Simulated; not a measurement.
# SiO2: the band gap up the ladder of functionals, part 2 of 4

unnamed code, plane waves, PAW; the cell is fixed at the r2SCAN geometry. The steps go on from the part before.

**4. HSE06**

input.yaml

```yaml
crystal:
  lattice:
    - [5.0355478357, 0.0, 0.0]
    - [-2.5177739179, 4.3609123477, 0.0]
    - [0.0, 0.0, 8.5652423455]
  atoms:
    - { symbol: Si, position: [0.6666666667, 0.3333333333, 0.9370353742] }
    - { symbol: Si, position: [0.6666666667, 0.3333333333, 0.5629646258] }
    - { symbol: Si, position: [0.3333333333, 0.6666666667, 0.0629646258] }
    - { symbol: Si, position: [0.3333333333, 0.6666666667, 0.4370353742] }
    - { symbol: O, position: [0.0, 0.4131834325, 0.0] }
    - { symbol: O, position: [0.4131834325, 0.4131834325, 0.5] }
    - { symbol: O, position: [0.5868165675, 0.0, 0.5] }
    - { symbol: O, position: [0.5868165675, 0.5868165675, 0.0] }
    - { symbol: O, position: [0.0, 0.5868165675, 0.5] }
    - { symbol: O, position: [0.6666666667, 0.3333333333, 0.75] }
    - { symbol: O, position: [0.3333333333, 0.6666666667, 0.25] }
    - { symbol: O, position: [0.4131834325, 0.0, 0.0] }
kpoints:
  mp_grid: { grid: [6, 6, 2] }
  band_path:
    path:
      - [0.0, 0.0, 0.0]
      - [0.5, 0.0, 0.0]
      - [0.3333333333, 0.3333333333, 0.0]
      - [0.0, 0.0, 0.5]
      - [0.5, 0.0, 0.5]
      - [0.3333333333, 0.3333333333, 0.5]
      - [0.0, 0.0, 0.2]
      - [0.0, 0.0, 0.05]
    npoints: 1
hamiltonian:
  xc: hse06
scf:
  occupations: { method: fixed }
  n_extra_bands: 7
output:
  forces: true
  stress: true
  eigenvalues: true
```

Started as:

```bash
$ dft run input.yaml --threads 8 --pin off --max-ram 20275MiB --backend cpu --events-out ev --progress --plain --runs-dir out
```

Standard output:

```text
Warning: output.stress: scf.convergence.dr2_threshold = 1e-7 eV (the SCF's general default) is looser than the 1.2e-9 eV advised for a printed stress (1e-10 eV for each atom of the cell: 12). What an SCF threshold leaves in a stress goes as its square root, and in the free energy as the threshold itself, and one threshold admits the most on a small cell: of the crystals measured, under no hybrid functional and no lock of the moments, on runs that ended without the residual-converged pass, on stresses that held no estimate of that error, the worst erred by over 100 MPa in a component at 1e-7 eV an atom and by under 5 at 1e-10. Set scf.convergence.dr2_threshold to 1.2e-9 eV or tighter. The threshold is an SCF's pass mark: one that does not reach it within its budget of iterations ends unconverged, or closes short of it on a stop that the run arms, and scf.convergence.dr2_threshold's page says what that costs each kind of run
Warning: output.stress: scf.exx.energy_threshold = 1e-6 eV is looser than the 1.2e-7 eV advised for a stress under a hybrid functional (1e-8 eV for each atom of the cell: 12). Every SCF of the exchange loop can meet its threshold on dr2 while the loop round them stops early: no threshold on dr2 bounds what that leaves in the stress. Set scf.exx.energy_threshold to 1.2e-7 eV or tighter. The threshold is the loop's pass mark: a loop that does not reach it within its budget of cycles ends unconverged, and scf.exx.energy_threshold's page has the law
Warning: RAYON_NUM_THREADS=8 ignored (pool sized by the plan → 8); use --threads N
scf.n_extra_bands = 7 over 32 filled bands (N_el = 64.0): the run solves 39 bands
Engine: dft, x86_64-unknown-linux-gnu
Pseudopotentials: kind: paw
Pseudopotential: Si, paw, valence charge 4, recommended cutoff 420 eV (normal), Si.paw
Pseudopotential: O, paw, valence charge 6, recommended cutoff 420 eV (normal), O.paw
Functional definition: HSE06
  parameter a = 0.25
  parameter omega = 0.11/bohr
  exchange = pbe_x - a*pbe_x_sr(omega) + a*exact_x_sr(omega)
  correlation = pbe_c
davidson cushion auto → on  (no smearing: the cushion is to keep the highest requested band from converging to the state above it; pin scf.eigensolver.cushion to override)
Crystal: 12 atoms, lattice volume = 188.089 Å³
Basis set: ecut = 420 eV, 3719 PW (Γ), exchange–correlation on 72×72×120 points (8 copies of the dense FFT grid, shifted against one another)
Bands: 39, of which v1, the nominal top of the filled ones, is band 32 counted from 1 (31 counted from 0)
Symmetry: 12 space group operations
Space group: P6322 (ITA 182), of the structure as read, at distance tolerance 5.7e-5 Å
k-points: 14 of 72
Non-local potential: Si, projectors of the file, l = 0: 2, l = 1: 2, l = 2: 2
Non-local potential: O, projectors of the file, l = 0: 2, l = 1: 2, l = 2: 1
PAW form: soft (Blöchl's): semilocal exchange-correlation on the pseudo side does not see the compensation charge
PAW frozen core: Si, regenerated for the run's functional, and the local potential with it (the file was generated under x = pbe(κ = 0.804, μ = 0.2195149727645171), c = pbe(β = 0.06672455060314922))
PAW frozen core: O, regenerated for the run's functional, and the local potential with it (the file was generated under x = pbe(κ = 0.804, μ = 0.2195149727645171), c = pbe(β = 0.06672455060314922))
PAW one-centre angular grid: Si, 110 points (default); XC on 64 Gauss nodes
PAW one-centre angular grid: O, 110 points (default); XC on 96 Gauss nodes
Initial density: superposition of atomic densities (neutral atoms: chi_scale 0, normalization atom), corrected by the library's trained network
Initial wavefunctions: pseudopotential atomic-orbital guess
Functional: x = pbe(κ = 0.804, μ = 0.2195149727645171), c = pbe(β = 0.06672455060314922), warm-up for x = pbe(κ = 0.804, μ = 0.2195149727645171) + 0.25 (exact − pbe) at short range (hse, ω = 0.20786987370883472 Å⁻¹), c = pbe(β = 0.06672455060314922); HSE06 as pw.x's `hse` composes it (authors' and Libxc's form: `xc: wpbeh`)
SCF iter   1: F=—  HF=-7096.283594 eV  |F-HF|=—  |Δ(HF+E_count)|=         —  Δρ=9.70e-4  dr2=8.11e-4  ethr=1.77e-3  ⟨swp⟩=2.0  Hψ=4272  notcnv=0
preconditioner: auto → none  [insulator: Δε(μ)=5.614 eV  Ē_g=15.856 eV  n_scr=36 (ndim 8)  ℏωp=21.7 eV  f_vac=0.280]
SCF iter   2: F=-7096.286036 eV  HF=-7096.285376 eV  |F-HF|=6.60e-4  |Δ(HF+E_count)|=   1.78e-3  Δρ=4.78e-4  dr2=1.24e-4  ethr=1.27e-6  ⟨swp⟩=5.9  Hψ=1951  notcnv=0
SCF 1 stopped early in 2 iterations: F = -7096.286036 eV  dr2 = 1.24e-4
Initial density: handed on by an earlier stage of this run
Initial wavefunctions: those handed on with the density
Functional: x = pbe(κ = 0.804, μ = 0.2195149727645171) + 0.25 (exact − pbe) at short range (hse, ω = 0.20786987370883472 Å⁻¹), c = pbe(β = 0.06672455060314922); HSE06 as pw.x's `hse` composes it (authors' and Libxc's form: `xc: wpbeh`)
Exchange kernel: α = 0.2500, screened, ω = 0.2079 Å⁻¹, Wigner–Seitz truncation, v(0) = 1044.5652 eV·Å³, q-mesh 6×6×2, nearest image of the exchange supercell L = 17.13 Å, pair-density grid 27×27×48, without the augmentation charges, whose exchange is taken in its separable form by FFT convolution over the k-point mesh (sized by the pseudopotential files, 30×30×60 at the most), smooth part of the exact exchange by density-matrix convolution
Frozen-core exchange: fock
SCF iter   1: F=—  HF=-7097.744030 eV  |F-HF|=—  |Δ(HF+E_count)|=         —  Δρ=6.09e-3  dr2=5.30e-2  ethr=1.94e-6  ⟨swp⟩=8.9  Hψ=3055  notcnv=0
preconditioner: auto → none  [insulator: Δε(μ)=7.401 eV  Ē_g=18.275 eV  n_scr=36 (ndim 8)  ℏωp=21.7 eV  f_vac=0.280]
SCF iter   2: F=—  HF=-7097.726766 eV  |F-HF|=—  |Δ(HF+E_count)|=   1.73e-2  Δρ=3.40e-3  dr2=8.65e-3  ethr=1.94e-6  ⟨swp⟩=4.6  Hψ=2229  notcnv=0
SCF iter   3: F=—  HF=-7097.745567 eV  |F-HF|=—  |Δ(HF+E_count)|=   1.88e-2  Δρ=1.41e-3  dr2=3.73e-3  ethr=1.94e-6  ⟨swp⟩=4.9  Hψ=2005  notcnv=0
iter 4 solved again at ethr=1.33e-8 eV; its pass at ethr=1.94e-6 eV (dr2=8.53e-6 eV) is discarded
SCF iter   4: F=—  HF=-7097.744320 eV  |F-HF|=—  |Δ(HF+E_count)|=   1.25e-3  Δρ=1.01e-4  dr2=3.48e-5  ethr=1.33e-8  ⟨swp⟩=4.4  Hψ=3451  notcnv=0
SCF iter   5: F=—  HF=-7097.744609 eV  |F-HF|=—  |Δ(HF+E_count)|=   2.90e-4  Δρ=1.79e-4  dr2=5.07e-5  ethr=1.33e-8  ⟨swp⟩=6.0  Hψ=2291  notcnv=0
SCF iter   6: F=-7097.744594 eV  HF=-7097.744594 eV  |F-HF|=3.20e-7  |Δ(HF+E_count)|=   1.56e-5  Δρ=4.22e-5  dr2=3.47e-6  ethr=1.33e-8  ⟨swp⟩=4.2  Hψ=2178  notcnv=0
SCF 2 stopped early in 6 iterations: F = -7097.744594 eV  dr2 = 3.47e-6
  Residual-converged pass: ⟨swp⟩=3.0  Hψ=1538  notcnv=0  max |occ|·‖R‖ = 6.2e-6 eV (tolerance 6.7e-6 eV)  dr2=3.48e-6  dr2_onsite=1.01e-7  max |Δocc| = 0.0e0
hybrid outer 1: dexx = +2.314e-2 eV, tail = 3.81e-5 eV
Exchange kernel: α = 0.2500, screened, ω = 0.2079 Å⁻¹, Wigner–Seitz truncation, v(0) = 1044.5652 eV·Å³, q-mesh 6×6×2, nearest image of the exchange supercell L = 17.13 Å, pair-density grid 27×27×48, without the augmentation charges, whose exchange is taken in its separable form by FFT convolution over the k-point mesh (sized by the pseudopotential files, 30×30×60 at the most), smooth part of the exact exchange by density-matrix convolution
Frozen-core exchange: fock
SCF iter   1: F=—  HF=-7097.744702 eV  |F-HF|=—  |Δ(HF+E_count)|=         —  Δρ=3.97e-5  dr2=1.19e-6  ethr=2.98e-7  ⟨swp⟩=5.1  Hψ=1348  notcnv=0
preconditioner: auto → none  [insulator: Δε(μ)=7.372 eV  Ē_g=18.242 eV  n_scr=36 (ndim 8)  ℏωp=21.7 eV  f_vac=0.288]
SCF iter   2: F=—  HF=-7097.744703 eV  |F-HF|=—  |Δ(HF+E_count)|=   9.50e-7  Δρ=2.07e-5  dr2=6.67e-7  ethr=1.55e-9  ⟨swp⟩=5.1  Hψ=2225  notcnv=0
SCF iter   3: F=—  HF=-7097.744703 eV  |F-HF|=—  |Δ(HF+E_count)|=   1.06e-7  Δρ=9.27e-6  dr2=1.44e-7  ethr=7.26e-10  ⟨swp⟩=2.4  Hψ=1214  notcnv=0
SCF iter   4: F=—  HF=-7097.744704 eV  |F-HF|=—  |Δ(HF+E_count)|=   4.74e-7  Δρ=6.74e-6  dr2=6.09e-8  ethr=1.46e-10  ⟨swp⟩=6.9  Hψ=1876  notcnv=0  defer=19
SCF iter   5: F=-7097.744704 eV  HF=-7097.744704 eV  |F-HF|=5.46e-11  |Δ(HF+E_count)|=   1.93e-8  Δρ=5.21e-7  dr2=2.11e-10  ethr=9.26e-11  ⟨swp⟩=3.3  Hψ=1581  notcnv=0  defer=2
SCF 3 converged in 5 iterations: F = -7097.744704 eV  dr2 = 2.11e-10
  Residual-converged pass: ⟨swp⟩=3.2  Hψ=1544  notcnv=0  max |occ|·‖R‖ = 1.1e-6 eV (tolerance 1.1e-6 eV)  dr2=2.54e-10  dr2_onsite=1.94e-10  max |Δocc| = 0.0e0
hybrid outer 2: dexx = +5.105e-7 eV, tail = 7.27e-9 eV, Δε = 1.12e-3 eV (about 1.84e-5 eV left of the loop's levels), ΔF = 3.45e-3 eV/Å (tail 2.66e-4)
NSCF: frozen V_eff on 8 k-points
hybrid SCF converged: 2 outer / 11 inner (+2 warm-up), last move |dexx| = 5.10e-7 eV, tail = 7.27e-9 eV
Stability not checked: this state was not tested for a lower state beside it, because the functional holds exact exchange (a hybrid, or Hartree-Fock), whose exchange loop this test does not read (fock_operator; see scf.lower_state_search)
Free energy (F): -7097.744704 eV
Frozen-core exchange: fock
Harris-Foulkes:  -7097.744704 eV  (|F-HF|=5.46e-11)
Internal energy: -7097.744704 eV  (E = F + TS)
E sigma→0 (E₀):  -7097.744704 eV
Fermi energy:    -0.639638 eV
--- Per-component energies (eV) ---
  E_band       = -516.398790
  E_kinetic    = 1620.725064
  E_local      = -4926.443582  (includes V_loc(G=0)·N_el)
  E_nonlocal   = 469.911850
  E_hartree    = 1849.074497
  E_xc         = -657.118295
  E_vxc        = -756.823935  (∫ρ·V_xc dr)
  E_exx        = -184.572517  (= α·E_x^exact, valence–valence)
  E_paw        = -3303.540301  (= ΣΔE_a)
  E_vpaw       = -252.792178  (= ΣTr[D̂ρ^β])
  E_aug_tail   = 0.020786  (compensation charges beyond the density's cutoff)
  E_ewald      = -1965.352459
  E_core_change = -0.449744  (= ΣΔE_core)
  E_smearing   = -0.000000  (= −TS)
  E_closure    = -0.000003  (closes the sum)
  Σ components = -7097.744704   (vs F -7097.744704, Δ=9.09e-13)
--- Forces (eV/Å), atoms counted from 1 ---
  atom   1  Si     0.00000000    -0.00000000     0.00231668
  atom   2  Si     0.00000000    -0.00000000    -0.00231668
  atom   3  Si    -0.00000000     0.00000000    -0.00231668
  atom   4  Si    -0.00000000     0.00000000     0.00231668
  atom   5  O     -0.02630182     0.04555609     0.00000000
  atom   6  O      0.02630182     0.04555609    -0.00000000
  atom   7  O     -0.05260364    -0.00000000    -0.00000000
  atom   8  O     -0.02630182    -0.04555609    -0.00000000
  atom   9  O      0.02630182    -0.04555609     0.00000000
  atom  10  O     -0.00000000    -0.00000000     0.00000000
  atom  11  O     -0.00000000     0.00000000     0.00000000
  atom  12  O      0.05260364     0.00000000    -0.00000000
  max |Σ_I F_I| component: 1.62e-17 eV/Å
--- Stress (GPa, compression-positive) ---
       -0.093759       0.000000       0.000000
        0.000000      -0.093759       0.000000
        0.000000       0.000000      -0.166436
  P = ⅓ Tr σ = -0.1180 GPa (-1.180 kbar)
--- Band table (eV; the first three rows and the last of 14) ---
  k-point 0: bands = ["-21.6140", "-21.1870", "-20.1376", "-19.4630", "-19.4385", "-19.4385", "-19.4273", "-19.4273", "-10.7788", "-9.4432", "-7.4182", "-6.6626", "-6.6234", "-6.6234", "-6.4162", "-6.4162", "-3.8186", "-3.3751", "-3.3751", "-2.9808", "-2.9808", "-2.6724", "-2.6274", "-2.6274", "-2.5350", "-2.5350", "-1.4871", "-1.4505", "-1.4505", "-1.4276", "-0.6569", "-0.6569", "6.7325", "9.2134", "9.4044", "10.2972", "10.8786", "10.8786", "11.3952"]
  k-point 1: bands = ["-21.4404", "-21.4404", "-19.7644", "-19.7644", "-19.4348", "-19.4348", "-19.4310", "-19.4310", "-10.2085", "-10.2085", "-6.9391", "-6.9391", "-6.6253", "-6.6253", "-6.4108", "-6.4108", "-3.2700", "-3.2700", "-3.2589", "-3.2589", "-3.1970", "-3.1970", "-2.5616", "-2.5616", "-2.5509", "-2.5509", "-1.4518", "-1.4518", "-1.2727", "-1.2727", "-0.7890", "-0.7890", "7.5457", "7.5457", "10.6522", "10.6522", "10.9232", "10.9232", "11.1047"]
  k-point 2: bands = ["-21.5360", "-21.1011", "-20.2301", "-19.5598", "-19.4659", "-19.4542", "-19.4458", "-19.4338", "-10.5790", "-9.2501", "-7.6809", "-6.7227", "-6.6421", "-6.4918", "-6.3155", "-6.2763", "-3.8260", "-3.4539", "-3.3719", "-3.0782", "-2.9591", "-2.8152", "-2.7127", "-2.6536", "-2.4646", "-2.4619", "-1.8259", "-1.5616", "-1.4026", "-1.2904", "-0.7978", "-0.6665", "7.1013", "9.5342", "9.5911", "10.3379", "10.7668", "10.9502", "11.3201"]
  k-point 13: bands = ["-20.9122", "-20.9122", "-20.4082", "-20.4082", "-19.4795", "-19.4795", "-19.4718", "-19.4718", "-9.1810", "-9.1810", "-7.8025", "-7.8025", "-6.2116", "-6.2116", "-5.9992", "-5.9992", "-3.8689", "-3.8689", "-3.6157", "-3.6157", "-3.0239", "-3.0239", "-2.8166", "-2.8166", "-2.1189", "-2.1189", "-1.8905", "-1.8905", "-1.3428", "-1.3428", "-1.1966", "-1.1966", "10.0158", "10.0158", "10.0370", "10.0370", "10.1925", "10.1925", "11.6348"]
```

Run time: 84 s. Hardware: 8 threads of an x86-64 CPU, shared host; peak memory 3.6 GiB.

Levels at the named points, in eV from the top of band v (v: the last filled band by count, c: the next):

| point | v−1 | v | c | c+1 |
| --- | --- | --- | --- | --- |
| Γ | -0.07 | -0.07 | 7.32 | 9.80 |
| M | -0.67 | -0.05 | 9.72 | 10.05 |
| K | -0.84 | -0.17 | 10.50 | 10.50 |
| A | -0.20 | -0.20 | 8.13 | 8.13 |
| L | -0.40 | -0.40 | 10.16 | 10.16 |
| H | -0.61 | -0.61 | 10.60 | 10.60 |

Gap with HSE06: 7.32 eV, valence top at (0.00, 0.00, 0.20), conduction bottom at Γ. Least direct gap: 7.37 eV.

**5. PBE0**

Changes to input.yaml since step 4:

```diff
@@ -32,3 +32,3 @@
 hamiltonian:
-  xc: hse06
+  xc: pbe0
 scf:
```

Started as:

```bash
$ dft run input.yaml --threads 8 --pin off --max-ram 20275MiB --backend cpu --events-out ev --progress --plain --runs-dir out
```

Standard output, cut to the lines that bear on the results:

```text
Warning: output.stress: scf.convergence.dr2_threshold = 1e-7 eV (the SCF's general default) is looser than the 1.2e-9 eV advised for a printed stress (1e-10 eV for each atom of the cell: 12). What an SCF threshold leaves in a stress goes as its square root, and in the free energy as the [...]
Warning: output.stress: scf.exx.energy_threshold = 1e-6 eV is looser than the 1.2e-7 eV advised for a stress under a hybrid functional (1e-8 eV for each atom of the cell: 12). Every SCF of the exchange loop can meet its threshold on dr2 while the loop round them stops early: no threshold [...]
Warning: RAYON_NUM_THREADS=8 ignored (pool sized by the plan → 8); use --threads N
[...]
E sigma→0 (E₀):  -7099.142906 eV
Fermi energy:    -1.044220 eV
[...]
--- Forces (eV/Å), atoms counted from 1 ---
  atom   1  Si     0.00000000    -0.00000000     0.00173395
  atom   2  Si     0.00000000    -0.00000000    -0.00173395
  atom   3  Si    -0.00000000     0.00000000    -0.00173395
  atom   4  Si     0.00000000     0.00000000     0.00173395
  atom   5  O     -0.02899779     0.05022564     0.00000000
  atom   6  O      0.02899779     0.05022564    -0.00000000
  atom   7  O     -0.05799558    -0.00000000     0.00000000
  atom   8  O     -0.02899779    -0.05022564    -0.00000000
[...]
--- Stress (GPa, compression-positive) ---
       -0.175057       0.000000       0.000000
        0.000000      -0.175057      -0.000000
        0.000000       0.000000      -0.243918
  P = ⅓ Tr σ = -0.1980 GPa (-1.980 kbar)
--- Band table (eV; the first three rows and the last of 14) ---
[...]
```

It took 81 s on 8 threads of an x86-64 CPU, shared host; peak memory 3.6 GiB.

Band energies at the special points (eV, zero at the top of v, the last band that the electrons fill by count):

| point | v−1 | v | c | c+1 |
| --- | --- | --- | --- | --- |
| Γ | -0.07 | -0.07 | 8.08 | 10.58 |
| M | -0.67 | -0.06 | 10.49 | 10.82 |
| K | -0.85 | -0.17 | 11.28 | 11.28 |
| A | -0.21 | -0.21 | 8.90 | 8.90 |
| L | -0.40 | -0.40 | 10.94 | 10.94 |
| H | -0.62 | -0.62 | 11.39 | 11.39 |

PBE0 gives an indirect gap of 8.08 eV, from (0.00, 0.00, 0.20) to Γ; the least direct gap is 8.13 eV.

**6. Single point with LDA**

Changes to input.yaml since step 5:

```diff
@@ -19,3 +19,3 @@
 kpoints:
-  mp_grid: { grid: [6, 6, 2] }
+  mp_grid: { grid: [6, 6, 4] }
   band_path:
@@ -32,3 +32,3 @@
 hamiltonian:
-  xc: pbe0
+  xc: lda
 scf:
```

Started as:

```bash
$ dft run input.yaml --threads 8 --pin off --max-ram 20275MiB --backend cpu --events-out ev --progress --plain --runs-dir out
```

Standard output, cut to the lines that bear on the results:

```text
Warning: RAYON_NUM_THREADS=8 ignored (pool sized by the plan → 8); use --threads N
scf.n_extra_bands = 7 over 32 filled bands (N_el = 64.0): the run solves 39 bands
[...]
[... 3 set-up lines as earlier in the session ...]
Functional definition: SPW92
[...]
Crystal: 12 atoms, lattice volume = 188.089 Å³
[...]
  atom   5  O     -0.04550677     0.07882004     0.00000000
  atom   6  O      0.04550677     0.07882004    -0.00000000
  atom   7  O     -0.09101354    -0.00000000     0.00000000
  atom   8  O     -0.04550677    -0.07882004    -0.00000000
[...]
--- Stress (GPa, compression-positive) ---
       -1.517347       0.000000       0.000000
        0.000000      -1.517347       0.000000
        0.000000      -0.000000      -1.505351
  P = ⅓ Tr σ = -1.5133 GPa (-15.133 kbar)
--- Band table (eV; the first three rows and the last of 21) ---
[...]
```

Run time: 2 s. Hardware: 8 threads of an x86-64 CPU, shared host; peak memory 0.81 GiB.

Levels at the named points, in eV from the top of band v (v: the last filled band by count, c: the next):

| point | v−1 | v | c | c+1 |
| --- | --- | --- | --- | --- |
| Γ | -0.07 | -0.07 | 5.37 | 7.66 |
| M | -0.66 | -0.05 | 7.63 | 8.08 |
| K | -0.81 | -0.17 | 8.38 | 8.38 |
| A | -0.20 | -0.20 | 6.16 | 6.16 |
| L | -0.38 | -0.38 | 8.04 | 8.04 |
| H | -0.58 | -0.58 | 8.39 | 8.39 |

LDA gives an indirect gap of 5.37 eV, from (0.00, 0.00, 0.20) to Γ; the least direct gap is 5.42 eV.

**7. One-shot GW from PBE**

Changes to input.yaml since step 6:

```diff
@@ -19,22 +19,12 @@
 kpoints:
-  mp_grid: { grid: [6, 6, 4] }
-  band_path:
-    path:
-      - [0.0, 0.0, 0.0]
-      - [0.5, 0.0, 0.0]
-      - [0.3333333333, 0.3333333333, 0.0]
-      - [0.0, 0.0, 0.5]
-      - [0.5, 0.0, 0.5]
-      - [0.3333333333, 0.3333333333, 0.5]
-      - [0.0, 0.0, 0.2]
-      - [0.0, 0.0, 0.05]
-    npoints: 1
+  mp_grid: { grid: [6, 6, 2] }
 hamiltonian:
-  xc: lda
+  xc: pbe
 scf:
   occupations: { method: fixed }
-  n_extra_bands: 7
-output:
-  forces: true
-  stress: true
-  eigenvalues: true
+gw:
+  n_empty_bands: 561
+  ecut_chi: 120
+  qp_bands: [v2, c2]
+  qp_kpoints: band_edges
+  screening: { model: contour_deformation }
```

Started as:

```bash
$ dft run input.yaml --threads 8 --pin off --max-ram 20275MiB --backend cpu --events-out ev --progress --plain --runs-dir out
```

Standard output:

```text
Warning: RAYON_NUM_THREADS=8 ignored (pool sized by the plan → 8); use --threads N
[... 9 set-up lines as earlier in the session ...]
Crystal: 12 atoms, lattice volume = 188.089 Å³
Basis set: ecut = 420 eV, 3719 PW (Γ)
Bands: 44, of which v1, the nominal top of the filled ones, is band 32 counted from 1 (31 counted from 0)
[... 2 set-up lines as earlier in the session ...]
k-points: 14 of 72
[... 8 set-up lines as earlier in the session ...]
SCF iter   1: F=—  HF=-7096.283818 eV  |F-HF|=—  |Δ(HF+E_count)|=         —  Δρ=1.11e-3  dr2=1.28e-3  ethr=1.77e-3  ⟨swp⟩=4.5  Hψ=2638  notcnv=0  defer=129
preconditioner: auto → Resta (q_TF=auto, 2.280 Å⁻¹)  ε∞=2.7  [insulator: Δε(μ)=5.613 eV  Ē_g=16.614 eV  n_scr=36 (ndim 8)  ℏωp=21.7 eV  f_vac=0.280  ε∞_Penn≈2.7]
SCF iter   2: F=—  HF=-7096.286054 eV  |F-HF|=—  |Δ(HF+E_count)|=   2.24e-3  Δρ=4.78e-4  dr2=1.26e-4  ethr=2.00e-6  ⟨swp⟩=2.6  Hψ=1183  notcnv=0  defer=140
SCF iter   3: F=—  HF=-7096.286607 eV  |F-HF|=—  |Δ(HF+E_count)|=   5.53e-4  Δρ=2.26e-4  dr2=3.25e-5  ethr=1.97e-7  ⟨swp⟩=2.0  Hψ=922  notcnv=0  defer=140
SCF iter   4: F=—  HF=-7096.286811 eV  |F-HF|=—  |Δ(HF+E_count)|=   2.04e-4  Δρ=2.43e-5  dr2=7.66e-7  ethr=5.08e-8  ⟨swp⟩=2.0  Hψ=1030  notcnv=0  defer=140
SCF iter   5: F=—  HF=-7096.286811 eV  |F-HF|=—  |Δ(HF+E_count)|=   8.87e-7  Δρ=9.47e-6  dr2=1.38e-7  ethr=1.20e-9  ⟨swp⟩=2.0  Hψ=890  notcnv=0  defer=140
SCF iter   6: F=-7096.286812 eV  HF=-7096.286812 eV  |F-HF|=4.66e-8  |Δ(HF+E_count)|=   1.03e-7  Δρ=6.77e-6  dr2=6.65e-8  ethr=1.56e-10  ⟨swp⟩=13.9  Hψ=3064  notcnv=0
SCF 1 converged in 6 iterations: F = -7096.286812 eV  dr2 = 6.65e-8
NSCF: frozen V_eff on 14 k-points
G₀W₀ screening: q 1/14
G₀W₀ screening: q 2/14 (q-point 11)
G₀W₀ screening: q 3/14 (q-point 12)
G₀W₀ screening: q 4/14 (q-point 3)
G₀W₀ screening: q 5/14 (q-point 4)
G₀W₀ screening: q 6/14 (q-point 5)
G₀W₀ screening: q 7/14 (q-point 6)
G₀W₀ screening: q 8/14 (q-point 9)
```

Wall time 6 min (8 threads of an x86-64 CPU, shared host).

Time ran out before the end; no value is taken from it.

(Part 2 of 4 ends here.)
